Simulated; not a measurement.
# BClH6O2Si2: a spread of methods and bases

How do the results and run time of BClH6O2Si2 respond when the settings are drawn wide?

Program: an electronic-structure code, Gaussian basis. Level of theory: the settings change from run to run. These are calculated values, not measurements.

## Step 1: The relaxed structure

An earlier PBE0-D4 in a triple-zeta def2 set relaxation fixed the geometry.

SMILES `[SiH3]OB(Cl)O[SiH3]`, 12 atoms, charge 0, spin multiplicity 1.

Atoms are counted from 1 here; the program's logs count them from 0.

Bond lengths: Si1–O2 1.659 Å, Si1–H7 1.483 Å, Si1–H8 1.483 Å, Si1–H9 1.480 Å, O2–B3 1.343 Å, B3–Cl4 1.793 Å, B3–O5 1.343 Å, O5–Si6 1.659 Å, Si6–H10 1.483 Å, Si6–H11 1.483 Å, Si6–H12 1.480 Å. Angles: O2–Si1–H7 110.0°, O2–Si1–H8 110.0°, O2–Si1–H9 106.0°, H7–Si1–H8 110.2°, H7–Si1–H9 110.3°, H8–Si1–H9 110.3°, Si1–O2–B3 133.2°, O2–B3–Cl4 119.5°, O2–B3–O5 121.0°, Cl4–B3–O5 119.5°, B3–O5–Si6 133.2°, O5–Si6–H10 110.0°, O5–Si6–H11 110.0°, O5–Si6–H12 106.0°, H10–Si6–H11 110.2°, H10–Si6–H12 110.3°, H11–Si6–H12 110.3°.

Coordinates:

```xyz
12

Si   -2.2316   -1.2957    0.9643
O    -1.3105   -0.1901    0.1395
B     0.0140   -0.0120    0.0086
Cl    1.1419   -1.1281    0.8441
O     0.5069    0.9892   -0.7383
Si    2.0483    1.4807   -1.1040
H    -1.9461   -2.6635    0.4683
H    -1.9477   -1.2087    2.4169
H    -3.6415   -0.9355    0.6942
H     2.7683    1.8552    0.1368
H     2.7726    0.3952   -1.8080
H     1.9026    2.6584   -1.9884
```

## Step 2: wB97X-V/6-31G

Options: charge +1, multiplicity 2, relativity set to scalar.

in.yaml

```yaml
crystal:
  periodic: [false, false, false]
  atoms:
    - {symbol: Si, position_ang: [-2.231613, -1.295745, 0.964322]}
    - {symbol: O, position_ang: [-1.310523, -0.190062, 0.139505]}
    - {symbol: B, position_ang: [0.014035, -0.011993, 0.008633]}
    - {symbol: Cl, position_ang: [1.141879, -1.128142, 0.844140]}
    - {symbol: O, position_ang: [0.506851, 0.989228, -0.738347]}
    - {symbol: Si, position_ang: [2.048297, 1.480656, -1.104032]}
    - {symbol: H, position_ang: [-1.946103, -2.663495, 0.468311]}
    - {symbol: H, position_ang: [-1.947652, -1.208671, 2.416917]}
    - {symbol: H, position_ang: [-3.641459, -0.935515, 0.694231]}
    - {symbol: H, position_ang: [2.768259, 1.855159, 0.136805]}
    - {symbol: H, position_ang: [2.772568, 0.395229, -1.807958]}
    - {symbol: H, position_ang: [1.902561, 2.658353, -1.988427]}
basis:
  gaussian: {orbitals: 6-31G}
total_charge: 1
magnetization: {spin_polarized: true, initial_magnetization: 1}
hamiltonian: {xc: {name: wB97X-V}, pseudopotentials: {relativity: scalar}}
output: {forces: true}
```

The run is started by

```
> dft run in.yaml --threads 4 --pin off --events-out ev --progress --plain --max-ram 11315MiB
```

Log, shortened:

```text
Functional definition: wB97X-V
  name "wB97X-V"
  cite "Mardirossian & Head-Gordon, Phys. Chem. Chem. Phys. 16, 9904 (2014) doi:10.1039/C3CP54374A"
  cite "Becke, J. Chem. Phys. 107, 8554 (1997) doi:10.1063/1.475007"
  cite "Vydrov & Van Voorhis, J. Chem. Phys. 133, 244103 (2010) doi:10.1063/1.3521275"
[...]
      + integral(e_c_pw_opposite_spin*poly(b97_u_opposite, cos0, cos1)) + vv10(b, c)
894 factors; integrals over basis functions are off by at most 1.7e-4 eV
362 factors; integrals over basis functions are off by at most 3.6e-6 eV
[...]
mean field -33194.42870004 eV, -1219.8727547346 hartree, gradient 3.2e-6 eV, S^2 0.769613; 6 other end points of the search recorded, 0 dependent functions left out
[...]
reference -33194.42869802 eV, -1219.8727546605 hartree; 36, 35 occupied and 42, 43 virtual orbitals, 894 factors
Total energy: -33194.42869802 eV, -1219.8727546605 hartree
Relativity: scalar
Atom 0 at    -2.231613    -1.295745     0.964322 Å, force    -3.572315    -2.069837     1.544635 eV/Å
Atom 1 at    -1.310523    -0.190062     0.139505 Å, force     1.012182     1.905385    -1.422136 eV/Å
Atom 2 at     0.014035    -0.011993     0.008633 Å, force     0.807536    -0.799646     0.597749 eV/Å
Atom 3 at     1.141879    -1.128142     0.844140 Å, force     0.178581    -0.176681     0.132381 eV/Å
Atom 4 at     0.506851     0.989228    -0.738347 Å, force    -2.536455    -0.394179     0.296098 eV/Å
Atom 5 at     2.048297     1.480656    -1.104032 Å, force     3.271904     2.361479    -1.774261 eV/Å
Atom 6 at    -1.946103    -2.663495     0.468311 Å, force     0.460768    -0.273942    -0.188014 eV/Å
Atom 7 at    -1.947652    -1.208671     2.416917 Å, force     0.460329     0.102228     0.315359 eV/Å
Atom 8 at    -3.641459    -0.935515     0.694231 Å, force     0.021490     0.094774    -0.071583 eV/Å
Atom 9 at     2.768259     1.855159     0.136805 Å, force     0.007749    -0.188004     0.536555 eV/Å
Atom 10 at     2.772568     0.395229    -1.807958 Å, force     0.008895    -0.565746     0.034185 eV/Å
Atom 11 at     1.902561     2.658353    -1.988427 Å, force    -0.120663     0.004170    -0.000966 eV/Å
Dipole moment:    -0.098018     0.097165    -0.072389 e Å
```

Wall time 28 s (4 threads of Arm Neoverse V2, shared host); peak memory 0.51 GiB.

Largest force 4.408 eV/Å, ⟨S²⟩ 0.770.

## Step 3: wB97M-V/def2-TZVPP

Set apart from the defaults: density fitting with cc-pVTZ-jkfit, a point charge of 0.50 e beside it.

Changes to in.yaml since step 2:

```diff
@@ -16,6 +16,4 @@
 basis:
-  gaussian: {orbitals: 6-31G}
-total_charge: 1
-magnetization: {spin_polarized: true, initial_magnetization: 1}
-hamiltonian: {xc: {name: wB97X-V}, pseudopotentials: {relativity: scalar}}
+  gaussian: {orbitals: def2-TZVPP, fitting: {mean_field: cc-pVTZ-jkfit}, point_charges: [{charge: 0.50, position_ang: [6.969, -0.132, 0.031]}]}
+hamiltonian: {xc: {name: wB97M-V}}
 output: {forces: true}
```

Launched as before.

Log, shortened:

```text
Functional definition: wB97M-V
  name "wB97M-V"
  cite "Mardirossian & Head-Gordon, J. Chem. Phys. 144, 214110 (2016) doi:10.1063/1.4952647"
  cite "Becke, J. Chem. Phys. 107, 8554 (1997) doi:10.1063/1.475007"
  cite "Vydrov & Van Voorhis, J. Chem. Phys. 133, 244103 (2010) doi:10.1063/1.3521275"
  # Of w^i u^j: cxij and so on, Table III.
[...]
  gx(w, u) = 1 - cx + cx01*u + cx10*w
  gss(w, u) = css00 + css04*u^4 + css10*w + css20*w^2 + css43*w^4*u^3
  gos(w, u) = cos00 + cos10*w + (cos20 + cos21*u)*w^2 + (cos60 + cos61*u)*w^6
[...]
      + integral(e_c_pw_mod_opposite_spin*gos(b97_w_opposite, b97_u_opposite)) + vv10(b, c)
780 factors; integrals over basis functions are off by at most 1.4e0 eV
780 factors; integrals over basis functions are off by at most 6.5e-7 eV
[...]
Atom 2 at     0.014035    -0.011993     0.008633 Å, force    -0.287796    -0.055549     0.041804 eV/Å
Atom 3 at     1.141879    -1.128142     0.844140 Å, force     0.150984    -0.096181     0.071711 eV/Å
Atom 4 at     0.506851     0.989228    -0.738347 Å, force     0.237954     0.181706    -0.137743 eV/Å
Atom 5 at     2.048297     1.480656    -1.104032 Å, force    -0.118608     0.147040    -0.103522 eV/Å
Atom 6 at    -1.946103    -2.663495     0.468311 Å, force    -0.002890     0.177425     0.053442 eV/Å
Atom 7 at    -1.947652    -1.208671     2.416917 Å, force    -0.002759    -0.000872    -0.185305 eV/Å
Atom 8 at    -3.641459    -0.935515     0.694231 Å, force     0.200458    -0.047428     0.035474 eV/Å
Atom 9 at     2.768259     1.855159     0.136805 Å, force    -0.019674    -0.063036    -0.123175 eV/Å
Atom 10 at     2.772568     0.395229    -1.807958 Å, force    -0.019232     0.098657     0.092515 eV/Å
Atom 11 at     1.902561     2.658353    -1.988427 Å, force     0.070004    -0.170691     0.127040 eV/Å
Dipole moment:    -0.150067     0.017296    -0.011499 e Å
```

It took 16 s on 4 threads of Arm Neoverse V2, shared host; peak memory 1.1 GiB.

Largest force 0.472 eV/Å, dipole 0.73 D.

## Step 4: SVWN5/def2-TZVPP

Set apart from the defaults: multiplicity 3, restricted open-shell orbitals, the search for lower states set to light.

Changes to in.yaml since step 3:

```diff
@@ -16,4 +16,6 @@
 basis:
-  gaussian: {orbitals: def2-TZVPP, fitting: {mean_field: cc-pVTZ-jkfit}, point_charges: [{charge: 0.50, position_ang: [6.969, -0.132, 0.031]}]}
-hamiltonian: {xc: {name: wB97M-V}}
+  gaussian: {orbitals: def2-TZVPP}
+magnetization: {spin_polarized: false, initial_magnetization: 2}
+hamiltonian: {xc: {name: SVWN5}}
+scf: {lower_state_search: light}
 output: {forces: true}
```

The command is unchanged.

Log, shortened:

```text
Functional definition: SVWN5
  name "SVWN5"
  cite "Dirac, Proc. Camb. Phil. Soc. 26, 376 (1930) doi:10.1017/S0305004100016108"
  cite "Slater, Phys. Rev. 81, 385 (1951) doi:10.1103/PhysRev.81.385"
  cite "Vosko, Wilk & Nusair, Can. J. Phys. 58, 1200 (1980) doi:10.1139/p80-159"
[...]
1695 factors; their error is unknown
[...]
mean field -33007.47804321 eV, -1213.0024448158 hartree, gradient 1.9e-6 eV, S^2 2.000000; 10 other end points of the search recorded, 0 dependent functions left out
[...]
reference -33007.47809507 eV, -1213.0024467217 hartree; 37, 35 occupied and 266, 268 virtual orbitals, 1695 factors
Total energy: -33007.47809507 eV, -1213.0024467217 hartree
Atom 0 at    -2.231613    -1.295745     0.964322 Å, force    -1.336745    -0.117263    -0.019749 eV/Å
Atom 1 at    -1.310523    -0.190062     0.139505 Å, force     0.180923     0.589788    -0.293491 eV/Å
Atom 2 at     0.014035    -0.011993     0.008633 Å, force     0.539300    -0.584001     0.336837 eV/Å
Atom 3 at     1.141879    -1.128142     0.844140 Å, force    -0.216456     0.198957    -0.182308 eV/Å
Atom 4 at     0.506851     0.989228    -0.738347 Å, force    -0.671100     0.038920     0.121186 eV/Å
Atom 5 at     2.048297     1.480656    -1.104032 Å, force     0.360518     0.974074    -0.852599 eV/Å
Atom 6 at    -1.946103    -2.663495     0.468311 Å, force     0.412859    -0.497858    -0.035707 eV/Å
Atom 7 at    -1.947652    -1.208671     2.416917 Å, force     0.347674    -0.057538     0.459321 eV/Å
Atom 8 at    -3.641459    -0.935515     0.694231 Å, force    -0.017186     0.112596    -0.066626 eV/Å
Atom 9 at     2.768259     1.855159     0.136805 Å, force     0.240850    -0.122903     0.513871 eV/Å
Atom 10 at     2.772568     0.395229    -1.807958 Å, force     0.283443    -0.580893     0.031660 eV/Å
Atom 11 at     1.902561     2.658353    -1.988427 Å, force    -0.124080     0.046121    -0.012394 eV/Å
Dipole moment:     0.100041    -0.095970     0.078747 e Å
```

Wall time 50 s (4 threads of Arm Neoverse V2, shared host); peak memory 1.3 GiB.

Largest force 1.344 eV/Å, dipole 0.77 D.

## Step 5: B2PLYP/def2-TZVPP

Changes to in.yaml since step 4:

```diff
@@ -17,5 +17,3 @@
   gaussian: {orbitals: def2-TZVPP}
-magnetization: {spin_polarized: false, initial_magnetization: 2}
-hamiltonian: {xc: {name: SVWN5}}
-scf: {lower_state_search: light}
+hamiltonian: {xc: {name: B2PLYP}}
 output: {forces: true}
```

The command is unchanged.

Log, shortened:

```text
Functional definition: B2PLYP
  name "B2PLYP"
  cite "Grimme, J. Chem. Phys. 124, 034108 (2006) doi:10.1063/1.2148954"
  cite "Becke, Phys. Rev. A 38, 3098 (1988) doi:10.1103/PhysRevA.38.3098"
  cite "Lee, Yang & Parr, Phys. Rev. B 37, 785 (1988) doi:10.1103/PhysRevB.37.785"
[...]
1791 factors; integrals over basis functions are off by at most 1.2e-3 eV
[...]
mean field -33132.75832651 eV, -1217.6064103089 hartree, gradient 7.7e-6 eV, S^2 0.000000; 0 other end points of the search recorded, 0 dependent functions left out
18 core orbitals not correlated: weight in the atoms' cores, before any rotation towards them, 1.000 or more for the frozen orbitals, at most 0.000 for the correlated occupied ones
reference -33132.75854012 eV, -1217.6064181590 hartree; 18, 18 occupied and 267, 267 virtual orbitals, 1791 factors
second order -32.82287821 eV of doubles, -0.00000000 eV of singles
[...]
Atom 2 at     0.014035    -0.011993     0.008633 Å, force     0.014693    -0.014376     0.011151 eV/Å
Atom 3 at     1.141879    -1.128142     0.844140 Å, force     0.105841    -0.104742     0.078433 eV/Å
Atom 4 at     0.506851     0.989228    -0.738347 Å, force     0.005614     0.097625    -0.073696 eV/Å
Atom 5 at     2.048297     1.480656    -1.104032 Å, force     0.248170     0.127288    -0.094421 eV/Å
Atom 6 at    -1.946103    -2.663495     0.468311 Å, force    -0.039174     0.152073     0.061197 eV/Å
Atom 7 at    -1.947652    -1.208671     2.416917 Å, force    -0.039042    -0.015420    -0.163074 eV/Å
Atom 8 at    -3.641459    -0.935515     0.694231 Å, force     0.155348    -0.048295     0.036190 eV/Å
Atom 9 at     2.768259     1.855159     0.136805 Å, force    -0.074895    -0.039374    -0.145638 eV/Å
Atom 10 at     2.772568     0.395229    -1.807958 Å, force    -0.075407     0.128738     0.077987 eV/Å
Atom 11 at     1.902561     2.658353    -1.988427 Å, force     0.026543    -0.131425     0.098816 eV/Å
Dipole moment:    -0.010386     0.010230    -0.007772 e Å
```

Run time: 27 s. Hardware: 4 threads of Arm Neoverse V2, shared host; peak memory 1.1 GiB.

Largest force 0.295 eV/Å, dipole 0.08 D.

(Part 1 of 2 ends here.)
